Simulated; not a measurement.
# H2Br (doublet): wave-function methods side by side at distance H1–H2 along a hydrogen transfer = 0.790 Å, cc-pVDZ, part 2 of 2

Gaussian basis; cc-pVDZ, core rule «outside noble gas», up to 14 orbitals frozen. The steps go on from the part before.

## (13) CASSCF and MRCISD+Q, 9 electrons in 6 orbitals

Input file in.yaml:

```yaml
crystal:
  periodic: [false, false, false]
  atoms:
    - {symbol: H, position_ang: [0.000000, 0.000000, -1.127000]}
    - {symbol: H, position_ang: [0.000000, 0.000000, -0.337000]}
    - {symbol: Br, position_ang: [0.000000, 0.000000, 1.464000]}
basis:
  gaussian: {orbitals: cc-pVDZ}
magnetization: {spin_polarized: false, initial_magnetization: 1}
correlation: {method: fic_mrcisd_q, electrons: outside_noble_gas, active_space: {window: {electrons: 9, orbitals: 6}, shells: [{species: Br, l: s, shell: 4}, {species: Br, l: p, shell: 4}, {species: H, l: s, shell: 1}]}}
```

Command:

```
> dft run in.yaml --threads 1 --pin off --events-out ev --progress --plain --max-ram 5120MiB --backend cpu
```

The program printed (excerpt; [...] marks lines left out):

```text
Functional definition: HF
  name "HF"
  cite "Fock, Z. Phys. 61, 126 (1930) doi:10.1007/BF01340294"
  parent pbe
[...]
647 factors; integrals over basis functions are off by at most 2.3e-7 eV
[...]
mean field -70027.56713509 eV, -2573.4656258248 hartree, gradient 2.7e-6 eV, S^2 0.750000; 7 other end points of the search recorded, 0 dependent functions left out
reference -70027.56713509 eV, -2573.4656258248 hartree; 19, 18 occupied and 18, 19 virtual orbitals, 647 factors
state -70028.18107419 eV, -2573.4881876706 hartree
contracted CI cycle   1: correlation 0.00000000 eV, 0.0000000000 hartree, residual 1.50e1 eV
contracted CI cycle   2: correlation -3.38713953 eV, -0.1244750820 hartree, residual 2.35e0 eV
contracted CI cycle   3: correlation -3.47750118 eV, -0.1277958111 hartree, residual 4.89e-1 eV
contracted CI cycle   4: correlation -3.48147358 eV, -0.1279417943 hartree, residual 1.01e-1 eV
contracted CI cycle   5: correlation -3.48162332 eV, -0.1279472972 hartree, residual 1.91e-2 eV
contracted CI cycle   6: correlation -3.48162842 eV, -0.1279474844 hartree, residual 4.15e-3 eV
contracted CI cycle   7: correlation -3.48162864 eV, -0.1279474927 hartree, residual 8.72e-4 eV
state -70028.18107419 eV, -2573.4881876706 hartree; corrected -70031.86099124 eV, -2573.6234221278 hartree
Total energy: -70031.86099124 eV, -2573.6234221278 hartree
Checks for a lower state left out: starts, orbital_swaps
```

Run time: 1.6 s. Hardware: 1 thread of AMD EPYC 7R13, shared host.

From the report: 32 determinants; active occupations 2.00, 2.00, 2.00, 1.97, 1.00, 0.03.

## (14) CASSCF and NEVPT2, 9 electrons in 6 orbitals

Input file in.yaml:

```yaml
crystal:
  periodic: [false, false, false]
  atoms:
    - {symbol: H, position_ang: [0.000000, 0.000000, -1.127000]}
    - {symbol: H, position_ang: [0.000000, 0.000000, -0.337000]}
    - {symbol: Br, position_ang: [0.000000, 0.000000, 1.464000]}
basis:
  gaussian: {orbitals: cc-pVDZ}
magnetization: {spin_polarized: false, initial_magnetization: 1}
correlation: {method: sc_nevpt2, electrons: outside_noble_gas, active_space: {window: {electrons: 9, orbitals: 6}, shells: [{species: Br, l: s, shell: 4}, {species: Br, l: p, shell: 4}, {species: H, l: s, shell: 1}]}}
```

Launched as before.

The program printed:

```text
Functional definition: HF
  name "HF"
  cite "Fock, Z. Phys. 61, 126 (1930) doi:10.1007/BF01340294"
  parent pbe
  exchange = exact_x
  correlation = 0
647 factors; integrals over basis functions are off by at most 2.3e-7 eV
mean field evaluation 1: about -70026.9933 eV, gradient 7.3e0 eV
mean field evaluation 2: about -70026.9936 eV, gradient 7.3e0 eV
mean field evaluation 4: about -70027.5299 eV, gradient 1.2e0 eV
mean field evaluation 8: about -70027.5671 eV, gradient 6.3e-4 eV
mean field evaluation 16: about -70026.8801 eV, gradient 2.5e-4 eV
mean field evaluation 32: about -70026.8801 eV, gradient 3.3e-5 eV
mean field -70027.56713509 eV, -2573.4656258248 hartree, gradient 2.7e-6 eV, S^2 0.750000; 7 other end points of the search recorded, 0 dependent functions left out
reference -70027.56713509 eV, -2573.4656258248 hartree; 19, 18 occupied and 18, 19 virtual orbitals, 647 factors
state -70028.18107419 eV, -2573.4881876706 hartree
state -70028.18107419 eV, -2573.4881876706 hartree; corrected -70030.96350791 eV, -2573.5904402238 hartree
Total energy: -70030.96350791 eV, -2573.5904402238 hartree
Checks for a lower state left out: starts, orbital_swaps
```

It took 1.3 s on 1 thread of AMD EPYC 7R13, shared host.

From the report: 32 determinants; active occupations 2.00, 2.00, 2.00, 1.97, 1.00, 0.03.

## (15) Full CI

Input file in.yaml:

```yaml
crystal:
  periodic: [false, false, false]
  atoms:
    - {symbol: H, position_ang: [0.000000, 0.000000, -1.127000]}
    - {symbol: H, position_ang: [0.000000, 0.000000, -0.337000]}
    - {symbol: Br, position_ang: [0.000000, 0.000000, 1.464000]}
basis:
  gaussian: {orbitals: cc-pVDZ}
magnetization: {spin_polarized: false, initial_magnetization: 1}
correlation: {method: fci, electrons: outside_noble_gas}
```

Command:

```
> dft run in.yaml --threads 2 --pin off --events-out ev --progress --plain --max-ram 15360MiB --backend cuda --devices 0, --max-vram 18GiB
```

The program printed (excerpt; [...] marks lines left out):

```text
Functional definition: HF
  name "HF"
  cite "Fock, Z. Phys. 61, 126 (1930) doi:10.1007/BF01340294"
  parent pbe
[...]
647 factors; integrals over basis functions are off by at most 2.3e-7 eV
[...]
mean field -70027.56713509 eV, -2573.4656258248 hartree, gradient 2.7e-6 eV, S^2 0.750000; 7 other end points of the search recorded, 0 dependent functions left out
[...]
determinant -70027.56713509 eV, -2573.4656258248 hartree, with singles and doubles -70031.79441340 eV, -2573.6209754373 hartree
determinant -70026.88009894 eV, -2573.4403777119 hartree, with singles and doubles -70031.00269723 eV, -2573.5918804047 hartree
14 core orbitals not correlated: weight in the atoms' cores, before any rotation towards them, 1.000 or more for the frozen orbitals, at most 0.000 for the correlated occupied ones
reference -70027.56713509 eV, -2573.4656258248 hartree; 5, 4 occupied and 18, 19 virtual orbitals, 647 factors
state -70031.85469147 eV, -2573.6231906157 hartree
Total energy: -70031.85469147 eV, -2573.6231906157 hartree
```

Run time: 15 s. Hardware: 1 × H100 (card shared with other runs) with 2 threads of AMD EPYC 7R13, shared host; peak host memory 0.86 GiB.

From the report: 74,488,220 determinants, symmetry A1.

## (16) Natural occupations

Natural occupations of the FCI state about the gap (report; correlated orbitals 1 to 10): 1.979, 1.964, 1.964, 1.957, 0.997, 0.029, 0.015, 0.015, 0.014, 0.014. The count of effectively unpaired electrons, Σ n²(2 − n)², is 1.03; a single determinant of this spin has 1.

## (17) The ladder

The yardstick is full CI for this spin, exact in this basis with these frozen cores. Rows without a time come out of other runs: HF, MP2 and CCSD of CCSD(T), CCSDT of CCSDT(Q), CASSCF and MRCISD of the multireference runs.

Differences are taken before rounding.

| method | energy from the lowest RHF (kcal/mol) | from FCI (kcal/mol) | time |
| --- | --- | --- | --- |
| RHF | 0.00 | +98.87 |  |
| UHF | -3.82 | +95.06 |  |
| RMP2 | -84.01 | +14.87 |  |
| UMP2 | -83.83 | +15.04 |  |
| CISD | -92.93 | +5.94 | 1.4 s |
| RCCSD | -97.49 | +1.38 |  |
| UCCSD | -97.58 | +1.30 |  |
| RCCSD(T) | -98.58 | +0.29 | 2.9 s |
| UCCSD(T) | -98.61 | +0.26 | 1.7 s |
| BCCD(T) | -98.58 | +0.30 | 2.3 s |
| RCCSDT | -98.75 | +0.12 |  |
| UCCSDT | -98.79 | +0.08 |  |
| RCCSDT(Q) | -98.87 | +0.01 | 6.5 s |
| UCCSDT(Q) | -98.90 | -0.03 | 5.5 s |
| RCCSDTQ | -98.87 | 0.00 | 10 s (GPU) |
| UCCSDTQ | -98.91 | -0.04 | 10 s (GPU) |
| CASSCF pair | -13.33 | +85.55 |  |
| NEVPT2 pair | -85.70 | +13.18 | 1.6 s |
| CASSCF valence | -14.16 | +84.72 |  |
| NEVPT2 valence | -78.32 | +20.55 | 1.3 s |
| MRCISD valence | -94.45 | +4.43 |  |
| MRCISD+Q valence | -99.02 | -0.15 | 1.6 s |
| FCI | -98.87 | 0 | 15 s (GPU) |

Some runs used a GPU and others CPU threads alone; cost is compared among the CPU runs only.

Among the levels timed on like hardware, those that no quicker one beats, quickest first: NEVPT2 valence (1.3 s, +20.55 kcal/mol); CISD (1.4 s, +5.94 kcal/mol); MRCISD+Q valence (1.6 s, -0.15 kcal/mol); UCCSDT(Q) (5.5 s, -0.03 kcal/mol); RCCSDT(Q) (6.5 s, +0.01 kcal/mol).

Not comparable, so not listed: CASSCF and MRCISD+Q, 3 electrons in 3 orbitals (they don't share determinant, frozen orbitals or solution with the rows shown, or repeat one).

## (18) What came out

This closing draws on all 2 parts.

```
                         quantity                                                                                                  value
         FCI below the RHF energy                                                                                             -4.2876 eV
                    RMP2 from FCI                                                                                        +14.87 kcal/mol
                    UMP2 from FCI                                                                                        +15.04 kcal/mol
                   RCCSD from FCI                                                                                         +1.38 kcal/mol
                RCCSD(T) from FCI                                                                                         +0.29 kcal/mol
                UCCSD(T) from FCI                                                                                         +0.26 kcal/mol
               RCCSDT(Q) from FCI                                                                                         +0.01 kcal/mol
               UCCSDT(Q) from FCI                                                                                         -0.03 kcal/mol
             NEVPT2 pair from FCI                                                                                        +13.18 kcal/mol
          NEVPT2 valence from FCI                                                                                        +20.55 kcal/mol
        MRCISD+Q valence from FCI                                                                                         -0.15 kcal/mol
levels within 1 kcal/mol (43 meV)  RCCSD(T), UCCSD(T), BCCD(T), RCCSDT, UCCSDT, RCCSDT(Q), UCCSDT(Q), RCCSDTQ, UCCSDTQ, MRCISD+Q valence
                    T1 diagnostic                                                                                                  0.019
   effectively unpaired electrons                                                                                                   1.03
```

In words: RCCSD(T) misses by +0.29 kcal/mol, 0.3 % of the correlation energy. MRCISD+Q valence falls below full CI: the +Q correction isn't variational, and the cores differ from full CI's. One determinant dominates. Of the multireference levels listed MRCISD+Q valence comes nearest in total energy (-0.15 kcal/mol), which doesn't show that its space is the better one. These misses are within one basis, not against nature; the frozen cores of restricted and unrestricted runs differ, which can shift their rows.

RCCSDT(Q) reaches 0.01 kcal/mol from the reference in 6.5 s; the quickest level in the cost chart, NEVPT2 valence, takes 1.3 s and misses by 20.55 kcal/mol.
